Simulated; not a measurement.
# CaMg3: single points about a listed cell

Aim: see how energy, forces, stress and gap of CaMg3 answer to moves of single atoms, distortions along a subgroup's directions, swapped elements. Nothing is relaxed unless a step says so.

Method: DFT PBEsol, scalar-relativistic, plane waves, PAW.

**1. The system as given**

It takes space group Pmm2 (No. 25, orthorhombic). Conventional cell: a = 3.529 Å, b = 5.374 Å, c = 5.797 Å, α = 90.00°, β = 90.00°, γ = 90.00°. Around Ca (site symmetry mm2) lie 10 Mg at 3.34 to 3.44 Å and 2 Ca at 3.53 Å. Around Mg (site symmetry mm2) lie 8 Mg at 3.26 to 3.53 Å and 4 Ca at 3.34 to 3.44 Å. Mg (site symmetry mm2) is surrounded by 8 Mg at 3.26 to 3.53 Å and 4 Ca at 3.36 Å. Mg (site symmetry mm2) has 10 Mg at 3.27 to 3.53 Å and 2 Ca at 3.38 Å as nearest neighbours.

Coordinates:

```
Ca Mg
1.0
     3.52927    0.00000    0.00000
     0.00000    5.37436    0.00000
     0.00000    0.00000    5.79746
Ca Mg
1 3
Cartesian
  0.0000 0.0000 1.0053
  1.7646 0.0000 3.8445
  1.7646 2.6872 1.9944
  0.0000 2.6872 4.7508
```

The structure comes from the Materials Project (structure only).

**2. Strain and moves within a subgroup**

The change: strain xx, yy, zz, yz, xz, xy = -1.3, +0.4, -0.1, +0.0, +0.0, -0.1 %; atoms moved by 0.10 Å root mean square, at most 0.16 Å.

The input, input.yaml:

```yaml
crystal:
  lattice:
    - [3.4817689854, -0.0037763221, 0.0]
    - [-0.0057505652, 5.3976309788, 0.0]
    - [0.0, 0.0, 5.7901561991]
  atoms:
    - { symbol: Ca, position: [0.0, 0.0, 0.2009890418] }
    - { symbol: Mg, position: [0.5, 0.0, 0.6436328998] }
    - { symbol: Mg, position: [0.5, 0.5, 0.3427891252] }
    - { symbol: Mg, position: [0.0, 0.5, 0.8125879332] }
basis:
  ecutwfc: 420
kpoints:
  mp_grid: { grid: [12, 8, 8] }
hamiltonian:
  xc: pbesol
scf:
  occupations: { method: gaussian, width: 0.1 }
output:
  forces: true
  stress: true
  eigenvalues: true
```

On the command line:

```sh
dft run input.yaml --threads 1 --pin off --max-ram 1331MiB --backend cpu --events-out ev --progress --plain --runs-dir out
```

What it wrote (excerpt; [...] marks lines left out):

```text
Warning: RAYON_NUM_THREADS=1 ignored (pool sized by the plan → 1); use --threads N
[...]
Pseudopotentials: kind: paw
Pseudopotential: Ca, paw, valence charge 10, recommended cutoff 420 eV (normal), Ca.paw
Pseudopotential: Mg, paw, valence charge 10, recommended cutoff 420 eV (normal), Mg.paw
Functional definition: PBEsol
[...]
Crystal: 4 atoms, lattice volume = 108.816 Å³
Basis set: ecut = 420 eV, 2139 PW (Γ), exchange–correlation on 48×80×80 points (8 copies of the dense FFT grid, shifted against one another)
Bands: 24, of which v1, the nominal top of the filled ones, is band 20 counted from 1 (19 counted from 0)
Symmetry: 2 space group operations
Space group: P2 (ITA 3), of the structure as read, at distance tolerance 4.8e-5 Å
k-points: 250 of 768 (time reversal used)
[...]
SCF iter   1: F=—  HF=-7529.719970 eV  |F-HF|=—  |Δ(HF+E_count)|=         —  Δρ=2.34e-3  dr2=7.06e-3  ethr=1.77e-3  ⟨swp⟩=6.4  Hψ=29236  notcnv=0
[...]
SCF iter   7: F=-7529.717963 eV  HF=-7529.717963 eV  |F-HF|=2.26e-8  |Δ(HF+E_count)|=   3.49e-8  Δρ=2.66e-6  dr2=2.92e-8  ethr=2.50e-10  ⟨swp⟩=5.0  Hψ=22908  notcnv=0
[...]
SCF converged after 7 iterations
Free energy (F): -7529.717963 eV
[...]
E sigma→0 (E₀):  -7529.712763 eV
Entropy (-TS):   -0.010401 eV (-2.600 meV/atom)
Fermi energy:    5.328394 eV
[...]
--- Forces (eV/Å), atoms counted from 1 ---
  atom   1  Ca     0.00000000    -0.00000000    -0.83809822
  atom   2  Mg     0.00000000     0.00000000     0.79251140
  atom   3  Mg     0.00000000     0.00000000    -0.01843660
  atom   4  Mg     0.00000000     0.00000000     0.06404500
[...]
--- Stress (GPa, compression-positive) ---
        0.811684       0.033090       0.000000
        0.033090      -1.005013      -0.000000
        0.000000      -0.000000      -0.000118
  P = ⅓ Tr σ = -0.0645 GPa (-0.645 kbar)
--- Band table (eV; the first three rows and the last of 250) ---
  k-point 0: bands = ["-70.5414", "-70.1941", "-70.1778", "-37.4832", "-37.4811", "-37.4799", "-37.1398", "-37.1363", "-37.1325", "-37.1260", "-37.1213", "-37.1083", "-35.8004", "-16.9289", "-16.9239", "-16.8003", "-0.6098", "3.4283", "3.9682", "4.3922", "4.6439", "6.7038", "6.9535", "8.8133"]
[...]
```

Run time: 24 s. Hardware: 1 thread of an x86-64 CPU, shared host; peak memory 0.81 GiB.

Sizes of the forces (eV/Å): Ca1 0.84, Mg2 0.79, Mg3 0.02, Mg4 0.06.

**3. Substitution of an element: Mg → Hg, probe on a coarse mesh**

Against the listed cell: Hg takes all sites of Mg, and lengths are scaled by 0.973 as a first guess of the size; strain xx, yy, zz, yz, xz, xy = +2.4, +2.4, +2.4, +0.0, +0.0, +0.0 %.

The input, input.yaml:

```yaml
crystal:
  lattice:
    - [3.5146214146, 0.0, 0.0]
    - [0.0, 5.3520486361, 0.0]
    - [0.0, 0.0, 5.7733931552]
  atoms:
    - { symbol: Ca, position: [0.0, 0.0, 0.173399] }
    - { symbol: Hg, position: [0.5, 0.0, 0.663132] }
    - { symbol: Hg, position: [0.5, 0.5, 0.344011] }
    - { symbol: Hg, position: [0.0, 0.5, 0.819457] }
basis:
  ecutwfc: 420
kpoints:
  mp_grid: { grid: [6, 4, 4] }
hamiltonian:
  xc: pbesol
scf:
  occupations: { method: gaussian, width: 0.1 }
output:
  forces: true
  stress: true
  eigenvalues: true
```

On the command line:

```sh
dft run input.yaml --threads 1 --pin off --max-ram 1331MiB --backend cpu --events-out ev --progress --plain --runs-dir out
```

What it wrote (excerpt; [...] marks lines left out):

```text
[...]
SCF converged after 8 iterations
Free energy (F): -42798.951878 eV
[...]
E sigma→0 (E₀):  -42798.945808 eV
Entropy (-TS):   -0.012141 eV (-3.035 meV/atom)
Fermi energy:    11.471662 eV
[...]
--- Forces (eV/Å), atoms counted from 1 ---
  atom   1  Ca     0.00000000     0.00000000    -0.14153079
  atom   2  Hg     0.00000000     0.00000000     0.04132717
  atom   3  Hg     0.00000000     0.00000000    -0.03525097
  atom   4  Hg     0.00000000     0.00000000     0.13552207
[...]
--- Stress (GPa, compression-positive) ---
       -1.579121       0.000000       0.000000
        0.000000      -4.050615       0.000000
        0.000000       0.000000      -4.369992
  P = ⅓ Tr σ = -3.3332 GPa (-33.332 kbar)
--- Band table (eV; the first three rows and the last of 36) ---
[...]
```

Run time: 6 s. Hardware: 1 thread of an x86-64 CPU, shared host; peak memory 0.43 GiB.

**4. Substitution of an element: Mg → Hg**

input.yaml, as its differences from that of step 3:

```diff
@@ -13,3 +13,3 @@
 kpoints:
-  mp_grid: { grid: [6, 4, 4] }
+  mp_grid: { grid: [12, 8, 8] }
 hamiltonian:
@@ -22 +22,2 @@
   eigenvalues: true
+  populations: true
```

On the command line:

```sh
dft run input.yaml --threads 1 --pin off --max-ram 1331MiB --backend cpu --events-out ev --progress --plain --runs-dir out
```

What it wrote (excerpt; [...] marks lines left out):

```text
Warning: RAYON_NUM_THREADS=1 ignored (pool sized by the plan → 1); use --threads N
[...]
[... 2 set-up lines as earlier in the session ...]
Pseudopotential: Hg, paw, valence charge 20, recommended cutoff 420 eV (normal), Hg.paw
[... 1 set-up line as earlier in the session ...]
[...]
Crystal: 4 atoms, lattice volume = 108.600 Å³
Basis set: ecut = 420 eV, 2109 PW (Γ), exchange–correlation on 48×72×80 points (8 copies of the dense FFT grid, shifted against one another)
Bands: 42, of which v1, the nominal top of the filled ones, is band 35 counted from 1 (34 counted from 0)
Symmetry: 4 space group operations
Space group: Pmm2 (ITA 25), of the structure as read, at distance tolerance 4.8e-5 Å
k-points: 175 of 768 (time reversal used)
[...]
SCF converged after 8 iterations
Free energy (F): -42798.925312 eV
[...]
E sigma→0 (E₀):  -42798.920580 eV
Entropy (-TS):   -0.009463 eV (-2.366 meV/atom)
Fermi energy:    11.524951 eV
[...]
--- Forces (eV/Å), atoms counted from 1 ---
  atom   1  Ca     0.00000000     0.00000000    -0.13726752
  atom   2  Hg     0.00000000     0.00000000     0.04140062
  atom   3  Hg     0.00000000     0.00000000    -0.05014802
  atom   4  Hg     0.00000000     0.00000000     0.14607878
[...]
--- Stress (GPa, compression-positive) ---
       -1.004769       0.000000       0.000000
        0.000000      -5.037695       0.000000
        0.000000       0.000000      -4.155814
  P = ⅓ Tr σ = -3.3994 GPa (-33.994 kbar)
--- Band table (eV; the first three rows and the last of 175) ---
[...]
--- Löwdin populations: 4 sites ---
  site symbol       q [e]
     0     Ca      9.1399
     1     Hg     19.7309
     2     Hg     19.7371
     3     Hg     19.7608
  spilling = 0.023303 (of n_electrons = 70.000000)
```

Run time: 39 s. Hardware: 1 thread of an x86-64 CPU, shared host; peak memory 0.76 GiB.

Per atom:

```csv
atom,Löwdin electrons
Ca1,9.14
Hg2,19.73
Hg3,19.74
Hg4,19.76
```

The Löwdin counts miss 1.63 of the 70 electrons, which the atomic orbitals do not span, so they are no charges.

**5. Substitution of an element: Ca → Ba, probe on a coarse mesh**

Against the listed cell: Ba takes all sites of Ca, and lengths are scaled by 1.039 as a first guess of the size; strain xx, yy, zz, yz, xz, xy = -1.2, -1.2, -1.2, +0.0, +0.0, +0.0 %.

The input, input.yaml:

```yaml
crystal:
  lattice:
    - [3.6235787569, 0.0, 0.0]
    - [0.0, 5.5179683543, 0.0]
    - [0.0, 0.0, 5.9523750425]
  atoms:
    - { symbol: Ba, position: [0.0, 0.0, 0.173399] }
    - { symbol: Mg, position: [0.5, 0.0, 0.663132] }
    - { symbol: Mg, position: [0.5, 0.5, 0.344011] }
    - { symbol: Mg, position: [0.0, 0.5, 0.819457] }
basis:
  ecutwfc: 420
kpoints:
  mp_grid: { grid: [6, 4, 4] }
hamiltonian:
  xc: pbesol
scf:
  occupations: { method: gaussian, width: 0.1 }
output:
  forces: true
  stress: true
  eigenvalues: true
```

On the command line:

```sh
dft run input.yaml --threads 1 --pin off --max-ram 1331MiB --backend cpu --events-out ev --progress --plain --runs-dir out
```

What it wrote (excerpt; [...] marks lines left out):

```text
[...]
SCF converged after 6 iterations
Free energy (F): -11598.346756 eV
[...]
E sigma→0 (E₀):  -11598.340709 eV
Entropy (-TS):   -0.012094 eV (-3.023 meV/atom)
Fermi energy:    6.224489 eV
[...]
--- Forces (eV/Å), atoms counted from 1 ---
  atom   1  Ba     0.00000000     0.00000000    -0.00329550
  atom   2  Mg     0.00000000     0.00000000     0.09155060
  atom   3  Mg     0.00000000     0.00000000     0.25097762
  atom   4  Mg    -0.00000000     0.00000000    -0.33913852
[...]
--- Stress (GPa, compression-positive) ---
       -0.041333       0.000000       0.000000
        0.000000       0.949783       0.000000
        0.000000       0.000000       0.713986
  P = ⅓ Tr σ = 0.5408 GPa (5.408 kbar)
--- Band table (eV; the first three rows and the last of 36) ---
  k-point 0: bands = ["-69.6767", "-69.3934", "-69.3739", "-36.6206", "-36.6203", "-36.6136", "-36.3399", "-36.3366", "-36.3353", "-36.3311", "-36.3195", "-36.2971", "-21.7200", "-7.0733", "-7.0549", "-6.3100", "0.8051", "3.9853", "5.5980", "5.9400", "5.9586", "7.0299", "7.4350", "9.9290"]
[...]
```

It took 5.7 s on 1 thread of an x86-64 CPU, shared host; peak memory 0.4 GiB.

**6. One element swapped: Ca → Ba**

input.yaml, as its differences from that of step 5:

```diff
@@ -13,3 +13,3 @@
 kpoints:
-  mp_grid: { grid: [6, 4, 4] }
+  mp_grid: { grid: [12, 8, 8] }
 hamiltonian:
```

On the command line:

```sh
dft run input.yaml --threads 1 --pin off --max-ram 1331MiB --backend cpu --events-out ev --progress --plain --runs-dir out
```

What it wrote (excerpt; [...] marks lines left out):

```text
Warning: RAYON_NUM_THREADS=1 ignored (pool sized by the plan → 1); use --threads N
[...]
[... 1 set-up line as earlier in the session ...]
Pseudopotential: Ba, paw, valence charge 10, recommended cutoff 420 eV (normal), Ba.paw
[... 2 set-up lines as earlier in the session ...]
[...]
Crystal: 4 atoms, lattice volume = 119.017 Å³
Basis set: ecut = 420 eV, 2313 PW (Γ), exchange–correlation on 50×80×80 points (8 copies of the dense FFT grid, shifted against one another)
Bands: 24, of which v1, the nominal top of the filled ones, is band 20 counted from 1 (19 counted from 0)
[... 1 set-up line as earlier in the session ...]
Space group: Pmm2 (ITA 25), of the structure as read, at distance tolerance 4.9e-5 Å
k-points: 175 of 768 (time reversal used)
[...]
SCF converged after 7 iterations
Free energy (F): -11598.333156 eV
[...]
E sigma→0 (E₀):  -11598.325371 eV
Entropy (-TS):   -0.015571 eV (-3.893 meV/atom)
Fermi energy:    6.267554 eV
[...]
--- Forces (eV/Å), atoms counted from 1 ---
  atom   1  Ba     0.00000000     0.00000000     0.00461257
  atom   2  Mg     0.00000000     0.00000000     0.07787958
  atom   3  Mg     0.00000000     0.00000000     0.25633542
  atom   4  Mg    -0.00000000     0.00000000    -0.33879900
[...]
--- Stress (GPa, compression-positive) ---
       -0.039039       0.000000       0.000000
        0.000000       1.057801       0.000000
        0.000000       0.000000       1.010611
  P = ⅓ Tr σ = 0.6765 GPa (6.765 kbar)
--- Band table (eV; the first three rows and the last of 175) ---
  k-point 0: bands = ["-69.6549", "-69.4033", "-69.3671", "-36.5983", "-36.5978", "-36.5933", "-36.3501", "-36.3453", "-36.3453", "-36.3251", "-36.3113", "-36.2914", "-21.7328", "-7.0823", "-7.0641", "-6.3297", "0.8089", "3.9879", "5.5988", "5.9444", "5.9459", "7.0277", "7.4321", "9.9262"]
[...]
```

It took 29 s on 1 thread of an x86-64 CPU, shared host; peak memory 0.66 GiB.

**7. One atom moved**

The change: atom 3 (Mg) moved by 0.38 Å.

The input, input.yaml:

```yaml
crystal:
  lattice:
    - [3.529273, 0.0, 0.0]
    - [0.0, 5.37436, 0.0]
    - [0.0, 0.0, 5.797461]
  atoms:
    - { symbol: Ca, position: [0.0, 0.0, 0.173399] }
    - { symbol: Mg, position: [0.5, 0.0, 0.663132] }
    - { symbol: Mg, position: [0.4848354038, 0.4754556822, 0.4038527135] }
    - { symbol: Mg, position: [0.0, 0.5, 0.819457] }
basis:
  ecutwfc: 420
kpoints:
  mp_grid: { grid: [12, 8, 8] }
hamiltonian:
  xc: pbesol
scf:
  occupations: { method: gaussian, width: 0.1 }
output:
  forces: true
  stress: true
  eigenvalues: true
```

On the command line:

```sh
dft run input.yaml --threads 1 --pin off --max-ram 1331MiB --backend cpu --events-out ev --progress --plain --runs-dir out
```

What it wrote (excerpt; [...] marks lines left out):

```text
Warning: RAYON_NUM_THREADS=1 ignored (pool sized by the plan → 1); use --threads N
[...]
[... 4 set-up lines as earlier in the session ...]
[...]
Crystal: 4 atoms, lattice volume = 109.964 Å³
Basis set: ecut = 420 eV, 2153 PW (Γ), exchange–correlation on 48×72×80 points (8 copies of the dense FFT grid, shifted against one another)
Bands: 24, of which v1, the nominal top of the filled ones, is band 20 counted from 1 (19 counted from 0)
Symmetry: 1 space group operations
Space group: P1 (ITA 1), of the structure as read, at distance tolerance 4.8e-5 Å
k-points: 388 of 768 (time reversal used)
[...]
SCF converged after 6 iterations
Free energy (F): -7529.694021 eV
[...]
E sigma→0 (E₀):  -7529.688371 eV
Entropy (-TS):   -0.011299 eV (-2.825 meV/atom)
Fermi energy:    5.278162 eV
[...]
--- Forces (eV/Å), atoms counted from 1 ---
  atom   1  Ca    -0.04385771    -0.18765011     0.12224976
  atom   2  Mg     0.00437623    -0.18882592     0.20915293
  atom   3  Mg     0.08762805     0.35211518    -0.69737524
  atom   4  Mg    -0.04815042     0.02433499     0.36595098
[...]
--- Stress (GPa, compression-positive) ---
       -0.741607       0.015205      -0.048315
        0.015205      -1.058252       0.102887
       -0.048315       0.102887       1.399343
  P = ⅓ Tr σ = -0.1335 GPa (-1.335 kbar)
--- Band table (eV; the first three rows and the last of 388) ---
  k-point 0: bands = ["-70.5411", "-70.3165", "-70.2382", "-37.4910", "-37.4782", "-37.4779", "-37.2695", "-37.2579", "-37.2494", "-37.1857", "-37.1776", "-37.1733", "-36.0408", "-17.1536", "-17.1367", "-17.0477", "-0.7268", "3.6031", "3.8992", "4.3029", "4.4518", "6.5361", "6.8116", "8.9887"]
[...]
```

Wall time 47 s (1 thread of an x86-64 CPU, shared host); peak memory 0.96 GiB.

**8. All points side by side**

```
step                                 case  energy (meV/atom)  pressure (GPa)  largest force (eV/Å)  gap on the mesh (eV)
   2   strain and moves within a subgroup               +0.0            -0.1                  0.84                  0.00
   4  substitution of an element: Mg → Hg                n/a            -3.4                  0.15                  0.00
   6         one element swapped: Ca → Ba                n/a             0.7                  0.34                  0.00
   7                       one atom moved               +6.1            -0.1                  0.79                  0.00
```

Energies are counted from step 2, with the smearing taken to zero. Other atoms or functionals have another zero of energy (n/a). A gap of 0.00 means a metal on the mesh.

What this shows: Among the distorted cells of the listed formula and level the largest force, 0.84 eV/Å, acts on Ca1 in step 2. The distorted cells of the listed formula and level are metallic on the mesh. These runs have no spin-orbit coupling; with Ba, Hg it would split and shift bands.
